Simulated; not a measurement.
# SiHSe (quartet): trial inputs and their diagnosis at a displaced geometry (v1)

2 inputs are run for SiHSe (quartet) as typed; the log has to tell whether the result can be used and what must change.

The runs use an electronic-structure code, Gaussian basis; the settings change from run to run.

28 further runs of the same task are left out: 14 that didn't finish, 14 set aside as unsound or not needed.

## (1) The system

The geometry is a PBE0/def2-TZVP stationary point (not a proven minimum) with its atoms shifted at random (size 0.040 Å). No spin-orbit coupling is included. 

3 atoms, charge 0, spin multiplicity 4.

Atoms are counted from 1 here; the program's logs count them from 0.

Bond lengths: Si1–Se2 2.324 Å, Si1–H3 1.510 Å. Angles: Se2–Si1–H3 114.8°.

## (2) Attempt 1

Input file in.yaml:

```yaml
crystal:
  periodic: [false, false, false]
  atoms:
    - {symbol: Si, position_ang: [0.000169, -0.090811, 1.689741]}
    - {symbol: Se, position_ang: [-0.000664, 0.016365, -0.631482]}
    - {symbol: H, position_ang: [0.047300, 1.248376, 2.385666]}
basis:
  gaussian: {orbitals: def2-SVP, fitting: {mean_field: def2-universal-jkfit}}
magnetization: {spin_polarized: false, initial_magnetization: 3}
hamiltonian: {pseudopotentials: {relativity: scalar}}
correlation: {method: ccsd_t, electrons: outside_noble_gas, diis_vectors: 12}
scf: {omitted_lower_state_checks: [cluster_reference]}
frozen_core: true
```

On the command line:

```sh
dft run in.yaml --threads 1 --pin off --events-out ev --progress --plain --max-ram 2393MiB
```

Standard output:

```text
Error: YAML parse error: error: line 13 column 1: unknown field `frozen_core`, expected one of crystal, accuracy, basis, kpoints, hamiltonian, magnetization, projection, total_charge, correlation, batch, efield, external_charges, scf, relax, neb, saddle, md, ramp, phonons, dielectric, real_time, elastic, magnetic_configurations, gw, evaluate, workflow, output, checkpoint, execution
  --> <input>:13:1
   |
11 | correlation: {method: ccsd_t, electrons: outside_noble_gas, diis_…
12 | scf: {omitted_lower_state_checks: [cluster_reference]}
13 | frozen_core: true
   | ^ unknown field `frozen_core`, expected one of crystal, accuracy, basis, kpoints, hamiltonian, magnetization, projection, total_charge, correlation, batch, efield, external_charges, scf, relax, neb, saddle, md, ramp, phonons, dielectric, real_time, elastic, magnetic_configurations, gw, evaluate, workflow, output, checkpoint, execution
```

Run time: 0.07 s. Hardware: 1 thread of AMD EPYC, shared host.

Diagnosis: The run was refused. The input holds a key that the program doesn't read here. Cure: remove it or spell it as the reference does.

## (3) Attempt 2

Input file in.yaml:

```yaml
crystal:
  periodic: [false, false, false]
  atoms:
    - {symbol: Si, position_ang: [0.000169, -0.090811, 1.689741]}
    - {symbol: Se, position_ang: [-0.000664, 0.016365, -0.631482]}
    - {symbol: H, position_ang: [0.047300, 1.248376, 2.385666]}
basis:
  gaussian: {orbitals: cc-pVDZ, fitting: {mean_field: def2-universal-jkfit}}
magnetization: {spin_polarized: false, initial_magnetization: 3}
correlation: {active_space: {window: {electrons: 3, orbitals: 1}}}
```

Launched as before.

Standard output:

```text
Functional definition: HF
  name "HF"
  cite "Fock, Z. Phys. 61, 126 (1930) doi:10.1007/BF01340294"
  parent pbe
  exchange = exact_x
  correlation = 0
412 factors; integrals over basis functions are off by at most 3.8e-1 eV
mean field evaluation 1: about -73177.5085 eV, gradient 7.8e0 eV
mean field evaluation 2: about -73178.2418 eV, gradient 2.8e0 eV
mean field evaluation 4: about -73178.3885 eV, gradient 3.1e-1 eV
mean field evaluation 8: about -73178.3947 eV, gradient 2.1e-1 eV
mean field evaluation 16: about -73178.4271 eV, gradient 9.0e-5 eV
mean field evaluation 32: about -73178.4240 eV, gradient 5.6e-1 eV
mean field -73178.42711707 eV, -2689.2575944331 hartree, gradient 1.9e-6 eV, S^2 3.750000; 7 other end points of the search recorded, 0 dependent functions left out
reference -73178.42711707 eV, -2689.2575944331 hartree; 26, 23 occupied and 24, 27 virtual orbitals, 412 factors
Error: 3 electrons in 1 orbitals form no window around the highest filled level of the reference
```

Run time: 13 s. Hardware: 1 thread of AMD EPYC, shared host.

What is wrong: The run stopped with an error. The active window can't be built from these electrons and orbitals. Fix: choose counts that fit the spin, the electrons and the basis.

## (4) How the runs ended

```
attempt                     level                ended                                                               cause    time
      1  CCSD(T) on ROHF/def2-SVP              refused            the input holds a key that the program doesn't read here  0.07 s
      2       CASSCF(3,1)/cc-pVDZ  stopped by an error  the active window can't be built from these electrons and orbitals    13 s
```

1 refused, 1 stopped by an error.
